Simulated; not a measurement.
# LiNbO3: interstitial F, part 3 of 3

What does interstitial F do to the electrons of LiNbO3? The defect is relaxed in a supercell and its densities are compared with the perfect crystal's.

DFT PBE, scalar-relativistic, plane waves, PAW. Earlier steps stand in the parts before.

**4. The neutral defect**

File input.yaml:

```yaml
crystal:
  lattice:
    - [-5.1516, -2.974278, 4.623]
    - [5.1516, -2.974278, 4.623]
    - [0.0, 5.948555, 4.623]
  atoms:
    - { symbol: Li, position: [0.2819967589, 0.2901112885, 0.2812040243] }
    - { symbol: Li, position: [0.7494456854, 0.826966986, 0.2800604334], spin: 0.2 }
    - { symbol: Li, position: [0.7765065703, 0.2723999155, 0.775719829] }
    - { symbol: Li, position: [0.2742570113, 0.7749238146, 0.7759880783] }
    - { symbol: Li, position: [0.745067653, 0.2421069358, 0.2314800764] }
    - { symbol: Li, position: [0.2834372087, 0.7888659692, 0.2808073482] }
    - { symbol: Li, position: [0.2778141477, 0.292668853, 0.7745170831] }
    - { symbol: Li, position: [0.7845791211, 0.7830144379, 0.7744246589] }
    - { symbol: Nb, position: [0.0036657394, -0.0091016336, -0.0150584481] }
    - { symbol: Nb, position: [0.4979494744, 0.5112861737, -0.0051810729] }
    - { symbol: Nb, position: [0.4944650782, 0.0052295455, 0.5042802104] }
    - { symbol: Nb, position: [-0.0007596888, 0.5008517057, 0.4959135461] }
    - { symbol: Nb, position: [0.492035875, 0.0096364878, -0.0033104137] }
    - { symbol: Nb, position: [-0.0066750879, 0.4897800052, 0.0035508793], spin: 0.2 }
    - { symbol: Nb, position: [0.0007541229, -0.0078148744, 0.4985354083] }
    - { symbol: Nb, position: [0.5023548559, 0.506536376, 0.496471064] }
    - { symbol: O, position: [0.5377109483, 0.4203357734, 0.2320075064] }
    - { symbol: O, position: [0.0460251948, 0.9472718641, 0.2286194923] }
    - { symbol: O, position: [0.0435738788, 0.4303246574, 0.7359894866] }
    - { symbol: O, position: [0.5429149803, 0.9177473446, 0.7347064119] }
    - { symbol: O, position: [0.7320440595, 0.0459526306, 0.4121725544] }
    - { symbol: O, position: [0.2314343382, 0.5505232084, 0.408061662] }
    - { symbol: O, position: [0.2345782998, 0.0503361562, 0.9004918667] }
    - { symbol: O, position: [0.7324359245, 0.5532823575, 0.9159388309], spin: 0.2 }
    - { symbol: O, position: [0.9086408231, 0.2365919825, -0.0019534653] }
    - { symbol: O, position: [0.4080506487, 0.7444099889, 0.0403708359] }
    - { symbol: O, position: [0.4174445247, 0.2419191129, 0.542318659] }
    - { symbol: O, position: [0.9125606292, 0.7377617829, 0.5346508658] }
    - { symbol: O, position: [0.2313743786, 0.4262267638, 0.0373550876] }
    - { symbol: O, position: [0.7285639871, 0.9359964179, 0.0397711517] }
    - { symbol: O, position: [0.7314373419, 0.4262587947, 0.5523775604] }
    - { symbol: O, position: [0.2379391596, 0.906560434, 0.5407960908] }
    - { symbol: O, position: [0.4128449389, 0.0507030912, 0.2339688163] }
    - { symbol: O, position: [0.9419539695, 0.3842757877, 0.2661265818], spin: 0.49 }
    - { symbol: O, position: [0.9027228073, 0.0332776624, 0.7280871933] }
    - { symbol: O, position: [0.4116816744, 0.5483271079, 0.7327645696] }
    - { symbol: O, position: [0.0789080209, 0.2263074281, 0.4554551188], spin: 0.24 }
    - { symbol: O, position: [0.5396593401, 0.7425004169, 0.4106586182] }
    - { symbol: O, position: [0.5353734017, 0.2461576345, 0.9136242823] }
    - { symbol: O, position: [0.040229921, 0.7392932609, 0.9053310578] }
    - { symbol: F, position: [0.898611098, 0.6567332092, 0.1979030481], spin: 0.08 }
magnetization:
  spin_polarized: true
basis:
  ecutwfc: 420
  fft_grid_basis: typed
kpoints:
  mp_grid: { grid: [3, 3, 3] }
hamiltonian:
  xc: pbe
  pseudopotentials: { kind: paw }
scf:
  occupations: { method: gaussian, width: 0.05 }
output:
  forces: true
  stress: false
  eigenvalues: true
  bader: true
  write_density: true
  volumetric_format: npy
  populations: true
```

Command:

```console
$ dft run input.yaml --threads 4 --pin off --max-ram 10240MiB --backend cpu --events-out ev --progress --plain --runs-dir out
```

What it wrote, cut to the lines that bear on the results:

```text
Warning: RAYON_NUM_THREADS=4 ignored (pool sized by the plan → 4); use --threads N
[...]
Pseudopotentials: kind: paw
Pseudopotential: Li, paw, valence charge 3, recommended cutoff 420 eV (normal), Li.paw
Pseudopotential: Nb, paw, valence charge 13, recommended cutoff 420 eV (normal), Nb.paw
Pseudopotential: O, paw, valence charge 6, recommended cutoff 420 eV (normal), O.paw
Pseudopotential: F, paw, valence charge 7, recommended cutoff 420 eV (normal), F.paw
[...]
    30      O     -1.1705     0.0025     0.0019
    31      O     -1.2131     0.0019     0.0221
    32      O     -1.2236     0.0020     0.0001
    33      O     -0.8694     0.0005     0.5456
    34      O     -1.2106     0.0023     0.0111
    35      O     -1.2207     0.0018     0.0011
    36      O     -1.0244     0.0017     0.2754
    37      O     -1.2214     0.0021     0.0008
    38      O     -1.2196     0.0019     0.0005
    39      O     -1.2276     0.0011     0.0010
    40      F     -0.7107     0.0005     0.0895
  estimated error of the sums over rays = 3.4e-4 e
```

Wall time 8.3 min (4 threads of Arm Neoverse N1, shared host); peak memory 2.7 GiB.

Spin density, up less down.

Spin density, up less down in a lattice plane of the grid's cell (edges 7.53 and 7.53 Å, at 0.657 of the third edge), which holds F.

Ten even steps from ' ' (-3.22 × 10⁻³ e/Å³) to '@' (178.15 × 10⁻³ e/Å³):
```
                                                
                                                
                                                
                                                
                                                
                                                
                                                
                                                
                                                
                                                
                                                
                                                
                                                
                                                
                                          ::..  
                                          %%@@  
                                          ..::  
                                                
                                                
                                                
```
Columns run along the first of these edges and rows up along the second, over one cell in 24 and 20 even steps from the bottom left corner. Atoms in the plane (fractional): F at (0.90, 0.20).

**What does the spin density show?**

The supercell carries 1.0 μB.
The unpaired spin is localised: about 65 % lies on the atoms within 3.2 Å of the site, which are 30 % of all atoms; mostly on one O atom 2.6 Å from the site (55 %), one O atom 4.6 Å from the site (30 %) and one F atom 1.0 Å from the site (10 %).

Density of the defect cell less that of the perfect one in a lattice plane of the grid's cell (edges 7.53 and 7.53 Å, at 0.657 of the third edge), which holds F.

Ten even steps from ' ' (-0.53 e/Å³) to '@' (11.38 e/Å³):
```
                                                
                                                
                                                
                                                
                                                
                                                
                                                
                                                
                                                
                                                
                                                
                                                
                                                
                                                
                                        ..====..
                                        --@@@@==
                                        ..==++::
                                          ....  
                                                
                                                
```
Columns run along the first of these edges and rows up along the second, over one cell in 24 and 20 even steps from the bottom left corner. Atoms in the plane (fractional): F at (0.90, 0.20).

**5. Energy-resolved densities of the defect cell**

File input.yaml:

```yaml
crystal:
  lattice:
    - [-5.1516, -2.974278, 4.623]
    - [5.1516, -2.974278, 4.623]
    - [0.0, 5.948555, 4.623]
  atoms:
    - { symbol: Li, position: [0.2819967589, 0.2901112885, 0.2812040243] }
    - { symbol: Li, position: [0.7494456854, 0.826966986, 0.2800604334] }
    - { symbol: Li, position: [0.7765065703, 0.2723999155, 0.775719829] }
    - { symbol: Li, position: [0.2742570113, 0.7749238146, 0.7759880783] }
    - { symbol: Li, position: [0.745067653, 0.2421069358, 0.2314800764] }
    - { symbol: Li, position: [0.2834372087, 0.7888659692, 0.2808073482] }
    - { symbol: Li, position: [0.2778141477, 0.292668853, 0.7745170831] }
    - { symbol: Li, position: [0.7845791211, 0.7830144379, 0.7744246589] }
    - { symbol: Nb, position: [0.0036657394, -0.0091016336, -0.0150584481] }
    - { symbol: Nb, position: [0.4979494744, 0.5112861737, -0.0051810729] }
    - { symbol: Nb, position: [0.4944650782, 0.0052295455, 0.5042802104] }
    - { symbol: Nb, position: [-0.0007596888, 0.5008517057, 0.4959135461], spin: -0.01 }
    - { symbol: Nb, position: [0.492035875, 0.0096364878, -0.0033104137] }
    - { symbol: Nb, position: [-0.0066750879, 0.4897800052, 0.0035508793] }
    - { symbol: Nb, position: [0.0007541229, -0.0078148744, 0.4985354083] }
    - { symbol: Nb, position: [0.5023548559, 0.506536376, 0.496471064] }
    - { symbol: O, position: [0.5377109483, 0.4203357734, 0.2320075064] }
    - { symbol: O, position: [0.0460251948, 0.9472718641, 0.2286194923], spin: 0.01 }
    - { symbol: O, position: [0.0435738788, 0.4303246574, 0.7359894866], spin: 0.01 }
    - { symbol: O, position: [0.5429149803, 0.9177473446, 0.7347064119] }
    - { symbol: O, position: [0.7320440595, 0.0459526306, 0.4121725544] }
    - { symbol: O, position: [0.2314343382, 0.5505232084, 0.408061662] }
    - { symbol: O, position: [0.2345782998, 0.0503361562, 0.9004918667] }
    - { symbol: O, position: [0.7324359245, 0.5532823575, 0.9159388309] }
    - { symbol: O, position: [0.9086408231, 0.2365919825, -0.0019534653], spin: 0.02 }
    - { symbol: O, position: [0.4080506487, 0.7444099889, 0.0403708359] }
    - { symbol: O, position: [0.4174445247, 0.2419191129, 0.542318659] }
    - { symbol: O, position: [0.9125606292, 0.7377617829, 0.5346508658] }
    - { symbol: O, position: [0.2313743786, 0.4262267638, 0.0373550876], spin: 0.01 }
    - { symbol: O, position: [0.7285639871, 0.9359964179, 0.0397711517] }
    - { symbol: O, position: [0.7314373419, 0.4262587947, 0.5523775604] }
    - { symbol: O, position: [0.2379391596, 0.906560434, 0.5407960908], spin: 0.02 }
    - { symbol: O, position: [0.4128449389, 0.0507030912, 0.2339688163] }
    - { symbol: O, position: [0.9419539695, 0.3842757877, 0.2661265818], spin: 0.49 }
    - { symbol: O, position: [0.9027228073, 0.0332776624, 0.7280871933], spin: 0.01 }
    - { symbol: O, position: [0.4116816744, 0.5483271079, 0.7327645696] }
    - { symbol: O, position: [0.0789080209, 0.2263074281, 0.4554551188], spin: 0.24 }
    - { symbol: O, position: [0.5396593401, 0.7425004169, 0.4106586182] }
    - { symbol: O, position: [0.5353734017, 0.2461576345, 0.9136242823] }
    - { symbol: O, position: [0.040229921, 0.7392932609, 0.9053310578] }
    - { symbol: F, position: [0.898611098, 0.6567332092, 0.1979030481], spin: 0.08 }
magnetization:
  spin_polarized: true
basis:
  ecutwfc: 420
  fft_grid_basis: typed
kpoints:
  mp_grid: { grid: [3, 3, 3] }
hamiltonian:
  xc: pbe
  pseudopotentials: { kind: paw }
scf:
  occupations: { method: gaussian, width: 0.05 }
  n_extra_bands: 15
output:
  forces: true
  stress: false
  eigenvalues: true
  bader: false
  write_density: false
  volumetric_format: npy
  populations: true
  band_densities:
    - { e_range: [-1.09, -0.48] }
    - { e_range: [0.48, 1.09] }
    - { e_range: [0.46, 0.64] }
    - { e_range: [5.84, 6.08] }
  dos:
    e_range: [-30, 8]
    de: 0.02
    method: { smearing: { sigma: 0.03, scheme: gaussian } }
    projected: { site_lists: { F: [F], Li: [Li], Nb: [Nb], O: [O] } }
checkpoint:
  read: start.run
  write: ck
  compress: false
  write_wavefunctions: false
  write_every: 100000
```

Command:

```console
$ dft run input.yaml --threads 4 --pin off --max-ram 10240MiB --backend cpu --events-out ev --progress --plain --runs-dir out
```

What it wrote, cut to the lines that bear on the results:

```text
Warning: the band count 155 (scf.n_extra_bands) hosts the net moment |M| = 0.8800 μB (N_el = 279) but caps the reachable moment at 2·n_bands − N_el = 31.0000 μB, below the 181 bands that the automatic rule leaves for it — a moment growing past the seed, or the majority channel's smearing [...]
Warning: checkpoint.read: spin seed differs: saved 4ba78bd3beb9…, current 262c007b7192…; the loaded state replaces the seed-built initial guess (but the starting_ns of a DFT+U solve that opens without the state's occupation matrices), so the run may converge into the producing seed's [...]
Warning: RAYON_NUM_THREADS=4 ignored (pool sized by the plan → 4); use --threads N
[...]
    31      O      6.6911     0.0231
    32      O      6.6983     0.0002
    33      O      6.5106     0.5686
    34      O      6.6874     0.0117
    35      O      6.7025     0.0011
    36      O      6.5678     0.2747
    37      O      6.7031     0.0009
    38      O      6.6929     0.0005
    39      O      6.7287     0.0005
    40      F      7.4618     0.0877
  spilling = 0.005352 (of n_electrons = 279.000000)
--- Band densities, each state counted as filled ---
  window                                       electrons  max residual (eV)  cut levels
  e_range: [-1.09, -0.48]            2.814815 + 3.074074             2.3e-6           0
  e_range: [0.48, 1.09]              0.000000 + 1.000000             1.5e-6           0
  e_range: [0.46, 0.64]              0.000000 + 1.000000             1.5e-6           0
  e_range: [5.84, 6.08]              1.000000 + 1.000000             5.9e-7           0
```

Run time: 8.6 min. Hardware: 4 threads of Arm Neoverse N1, shared host; peak memory 3.2 GiB.

A state near the Fermi level.

The state is localised: about 60 % lies on the atoms within 3.2 Å of the site, which are 30 % of all atoms; mostly on one O atom 2.6 Å from the site (45 %), one O atom 4.6 Å from the site (25 %) and one F atom 1.0 Å from the site (10 %).
Its character is O 2p (80 %), Nb 4d (10 %) and F 2p (10 %).
The window holds 1 spin-orbital, empty, all of one spin.
The perfect supercell's gap is 3.6 eV at this level.

**6. The defect with charge -1**

File input.yaml:

```yaml
crystal:
  lattice:
    - [-5.1516, -2.974278, 4.623]
    - [5.1516, -2.974278, 4.623]
    - [0.0, 5.948555, 4.623]
  atoms:
    - { symbol: Li, position: [0.2819967589, 0.2901112885, 0.2812040243] }
    - { symbol: Li, position: [0.7494456854, 0.826966986, 0.2800604334], spin: 0.2 }
    - { symbol: Li, position: [0.7765065703, 0.2723999155, 0.775719829] }
    - { symbol: Li, position: [0.2742570113, 0.7749238146, 0.7759880783] }
    - { symbol: Li, position: [0.745067653, 0.2421069358, 0.2314800764] }
    - { symbol: Li, position: [0.2834372087, 0.7888659692, 0.2808073482] }
    - { symbol: Li, position: [0.2778141477, 0.292668853, 0.7745170831] }
    - { symbol: Li, position: [0.7845791211, 0.7830144379, 0.7744246589] }
    - { symbol: Nb, position: [0.0036657394, -0.0091016336, -0.0150584481] }
    - { symbol: Nb, position: [0.4979494744, 0.5112861737, -0.0051810729] }
    - { symbol: Nb, position: [0.4944650782, 0.0052295455, 0.5042802104] }
    - { symbol: Nb, position: [-0.0007596888, 0.5008517057, 0.4959135461] }
    - { symbol: Nb, position: [0.492035875, 0.0096364878, -0.0033104137] }
    - { symbol: Nb, position: [-0.0066750879, 0.4897800052, 0.0035508793], spin: 0.2 }
    - { symbol: Nb, position: [0.0007541229, -0.0078148744, 0.4985354083] }
    - { symbol: Nb, position: [0.5023548559, 0.506536376, 0.496471064] }
    - { symbol: O, position: [0.5377109483, 0.4203357734, 0.2320075064] }
    - { symbol: O, position: [0.0460251948, 0.9472718641, 0.2286194923] }
    - { symbol: O, position: [0.0435738788, 0.4303246574, 0.7359894866] }
    - { symbol: O, position: [0.5429149803, 0.9177473446, 0.7347064119] }
    - { symbol: O, position: [0.7320440595, 0.0459526306, 0.4121725544] }
    - { symbol: O, position: [0.2314343382, 0.5505232084, 0.408061662] }
    - { symbol: O, position: [0.2345782998, 0.0503361562, 0.9004918667] }
    - { symbol: O, position: [0.7324359245, 0.5532823575, 0.9159388309], spin: 0.2 }
    - { symbol: O, position: [0.9086408231, 0.2365919825, -0.0019534653] }
    - { symbol: O, position: [0.4080506487, 0.7444099889, 0.0403708359] }
    - { symbol: O, position: [0.4174445247, 0.2419191129, 0.542318659] }
    - { symbol: O, position: [0.9125606292, 0.7377617829, 0.5346508658] }
    - { symbol: O, position: [0.2313743786, 0.4262267638, 0.0373550876] }
    - { symbol: O, position: [0.7285639871, 0.9359964179, 0.0397711517] }
    - { symbol: O, position: [0.7314373419, 0.4262587947, 0.5523775604] }
    - { symbol: O, position: [0.2379391596, 0.906560434, 0.5407960908] }
    - { symbol: O, position: [0.4128449389, 0.0507030912, 0.2339688163] }
    - { symbol: O, position: [0.9419539695, 0.3842757877, 0.2661265818], spin: 0.49 }
    - { symbol: O, position: [0.9027228073, 0.0332776624, 0.7280871933] }
    - { symbol: O, position: [0.4116816744, 0.5483271079, 0.7327645696] }
    - { symbol: O, position: [0.0789080209, 0.2263074281, 0.4554551188], spin: 0.24 }
    - { symbol: O, position: [0.5396593401, 0.7425004169, 0.4106586182] }
    - { symbol: O, position: [0.5353734017, 0.2461576345, 0.9136242823] }
    - { symbol: O, position: [0.040229921, 0.7392932609, 0.9053310578] }
    - { symbol: F, position: [0.898611098, 0.6567332092, 0.1979030481], spin: 0.08 }
magnetization:
  spin_polarized: true
total_charge: -1
basis:
  ecutwfc: 420
  fft_grid_basis: typed
kpoints:
  mp_grid: { grid: [3, 3, 3] }
hamiltonian:
  xc: pbe
  pseudopotentials: { kind: paw }
scf:
  occupations: { method: gaussian, width: 0.05 }
output:
  forces: true
  stress: false
  eigenvalues: true
  bader: true
  write_density: true
  volumetric_format: npy
  populations: true
```

Command:

```console
$ dft run input.yaml --threads 4 --pin off --max-ram 10240MiB --backend cpu --events-out ev --progress --plain --runs-dir out
```

What it wrote, cut to the lines that bear on the results:

```text
Warning: RAYON_NUM_THREADS=4 ignored (pool sized by the plan → 4); use --threads N
[...]
[... 6 set-up lines as earlier in the session ...]
[...]
Crystal: 41 atoms, lattice volume = 425.010 Å³
[...]
WARN: the starting moments were not kept: the SCF closed with an absolute magnetisation of 2.2e-6 μB, where they sum to 1.41 μB in size (6 sites). That is at most 0.1 of that sum. Measured as dr2_m measures the in/out step, that magnetisation stands 6.9e-13 eV from none, at or under the [...]
    27      O     -1.2399     0.0020     0.0000
    28      O     -1.2067     0.0025     0.0000
    29      O     -1.2115     0.0023     0.0000
    30      O     -1.1756     0.0026     0.0000
    31      O     -1.2456     0.0019     0.0000
    32      O     -1.2314     0.0020     0.0000
    33      O     -1.0861     0.0006     0.0000
    34      O     -1.2417     0.0023     0.0000
    35      O     -1.2345     0.0018     0.0000
    36      O     -1.1107     0.0018     0.0000
    37      O     -1.2340     0.0021     0.0000
    38      O     -1.2312     0.0019     0.0000
    39      O     -1.2505     0.0011     0.0000
    40      F     -0.7672     0.0005     0.0000
  estimated error of the sums over rays = 3.5e-4 e
```

Run time: 9.8 min. Hardware: 4 threads of Arm Neoverse N1, shared host; peak memory 2.7 GiB.

**7. What came out**

This closing draws on all 3 parts.

| quantity | value |
| --- | --- |
| gap of the perfect supercell on its mesh | 3.62 eV |
| neutral defect | moment 1.00 μB, largest force 0.03 eV/Å |
| charge -1 | moment 0.00 μB, largest force 2.76 eV/Å |

The supercell carries 1.0 μB. The unpaired spin is localised: about 65 % lies on the atoms within 3.2 Å of the site, which are 30 % of all atoms; mostly on one O atom 2.6 Å from the site (55 %), one O atom 4.6 Å from the site (30 %) and one F atom 1.0 Å from the site (10 %). The state is localised: about 60 % lies on the atoms within 3.2 Å of the site, which are 30 % of all atoms; mostly on one O atom 2.6 Å from the site (45 %), one O atom 4.6 Å from the site (25 %) and one F atom 1.0 Å from the site (10 %). Its character is O 2p (80 %), Nb 4d (10 %) and F 2p (10 %). The supercell is small: defect states overlap with their copies. A semilocal functional narrows the host's gap and tends to spread defect states.
